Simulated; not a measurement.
# LiTi2O4: one candidate structure

Aim: relax LiTi2O4 from this start, structure reported for this formula (Fd-3m, No. 227), and see where it ends.

Program: an electronic-structure code. Level of theory: DFT r2SCAN, scalar-relativistic, plane waves, PAW. These are calculated values, not measurements.

**1. The starting structure**

It takes space group Fd-3m (No. 227, cubic). Conventional cell: a = 8.391 Å, b = 8.391 Å, c = 8.391 Å, α = 90.00°, β = 90.00°, γ = 90.00°. Li (site symmetry -43m) has 4 O at 2.03 Å in its first shell of neighbours. Ti (site symmetry -3m) has 6 O at 1.98 Å in its first shell of neighbours. Around O (site symmetry 3m) lie 3 Ti at 1.98 Å and 1 Li at 2.03 Å.

Coordinates:

```
Li Ti O
1.0
     0.00000    4.19550    4.19550
     4.19550    0.00000    4.19550
     4.19550    4.19550    0.00000
Li Ti O
2 4 8
Cartesian
  4.1955 4.1955 4.1955
  6.2933 6.2933 6.2933
  1.0489 1.0489 1.0489
  1.0489 3.1466 3.1466
  3.1466 3.1466 1.0489
  3.1466 1.0489 3.1466
  7.4680 7.4680 7.4680
  3.0208 5.3702 5.3702
  5.1185 5.1185 7.4680
  5.3702 3.0208 5.3702
  7.4680 5.1185 5.1185
  3.0208 3.0208 3.0208
  5.1185 7.4680 5.1185
  5.3702 5.3702 3.0208
```

**2. Probe: one point at the start**

input.yaml reads:

```yaml
crystal:
  lattice:
    - [0.0, 4.1955, 4.1955]
    - [4.1955, 0.0, 4.1955]
    - [4.1955, 4.1955, 0.0]
  atoms:
    - { symbol: Li, position: [0.5, 0.5, 0.5] }
    - { symbol: Li, position: [0.75, 0.75, 0.75] }
    - { symbol: Ti, position: [0.125, 0.125, 0.125], spin: 1.0 }
    - { symbol: Ti, position: [0.625, 0.125, 0.125], spin: 1.0 }
    - { symbol: Ti, position: [0.125, 0.125, 0.625], spin: 1.0 }
    - { symbol: Ti, position: [0.125, 0.625, 0.125], spin: 1.0 }
    - { symbol: O, position: [0.89, 0.89, 0.89] }
    - { symbol: O, position: [0.92, 0.36, 0.36] }
    - { symbol: O, position: [0.89, 0.89, 0.33] }
    - { symbol: O, position: [0.36, 0.92, 0.36] }
    - { symbol: O, position: [0.33, 0.89, 0.89] }
    - { symbol: O, position: [0.36, 0.36, 0.36] }
    - { symbol: O, position: [0.89, 0.33, 0.89] }
    - { symbol: O, position: [0.36, 0.36, 0.92] }
basis:
  ecutwfc: 500
kpoints:
  mp_grid: { grid: [4, 4, 4] }
hamiltonian:
  xc: r2scan
scf:
  occupations: { method: gaussian, width: 0.1 }
  lower_state_search: "off"
output:
  forces: true
  stress: true
  eigenvalues: true
  populations: true
magnetization:
  spin_polarized: true
```

Run with:

```bash
dft run input.yaml --threads 1 --pin off --max-ram 2560MiB --backend cpu --events-out ev --progress --plain --runs-dir out
```

Log, cut to the lines that bear on the results:

```text
[...]
this state was not tested for a lower state beside it, because the mixer in use, unlike msr1, does not test its closes by its own steps (another_mixer; see scf.mixing.algorithm and scf.lower_state_search)
SCF converged after 17 iterations
Magnetization: 1.1213 μB (51.5606 up, 50.4394 down)
Absolute magnetization: 1.1832 μB (∫|ρ↑−ρ↓|, with the PAW one-centre terms)
Spin contamination: 0.0029 ħ² per cell (⟨S²⟩ above its minimum at these occupations)
[...]
Free energy (F): -14998.986063 eV
[...]
E sigma→0 (E₀):  -14998.977690 eV
Entropy (-TS):   -0.016746 eV (-1.196 meV/atom)
Fermi energy:    10.576365 eV
[...]
--- Forces (eV/Å), atoms counted from 1 ---
[...]
       -0.000000       3.955822      -0.000000
        0.000000      -0.000000       3.955822
  P = ⅓ Tr σ = 3.9558 GPa (39.558 kbar)
--- Band table (eV; the first three rows and the last of 16) ---
[...]
--- Löwdin populations: 14 sites ---
  site symbol       q [e]    m [muB]
     0     Li      2.2643     0.0005
     1     Li      2.2643     0.0005
     2     Ti     10.7112     0.2835
     3     Ti     10.7112     0.2835
     4     Ti     10.7112     0.2835
     5     Ti     10.7112     0.2835
     6      O      6.7771    -0.0027
     7      O      6.7771    -0.0027
     8      O      6.7771    -0.0027
     9      O      6.7771    -0.0027
    10      O      6.7771    -0.0027
    11      O      6.7771    -0.0027
    12      O      6.7771    -0.0027
    13      O      6.7771    -0.0027
  spilling = 0.004013 (of n_electrons = 102.000000)
```

It took 47 s on 1 thread of Arm Neoverse V2, shared host; peak memory 0.92 GiB.

By site:

```csv
atom,moment in the atom's sphere (μB),Löwdin electrons
Li1,0.00,2.26
Li2,0.00,2.26
Ti3,0.19,10.71
Ti4,0.19,10.71
Ti5,0.19,10.71
Ti6,0.19,10.71
O7,0.00,6.78
O8,0.00,6.78
O9,0.00,6.78
O10,0.00,6.78
O11,0.00,6.78
O12,0.00,6.78
O13,0.00,6.78
O14,0.00,6.78
```

The Löwdin counts miss 0.41 of the 102 electrons, which the atomic orbitals do not span, so they are no charges.

Read-out: pressure 4.0 GPa, largest force 0.89 eV/Å, gap on this mesh none (metal). Stress or forces are large, so a loose relaxation on a coarse mesh comes first.

(Continued in part 2 of 3.)
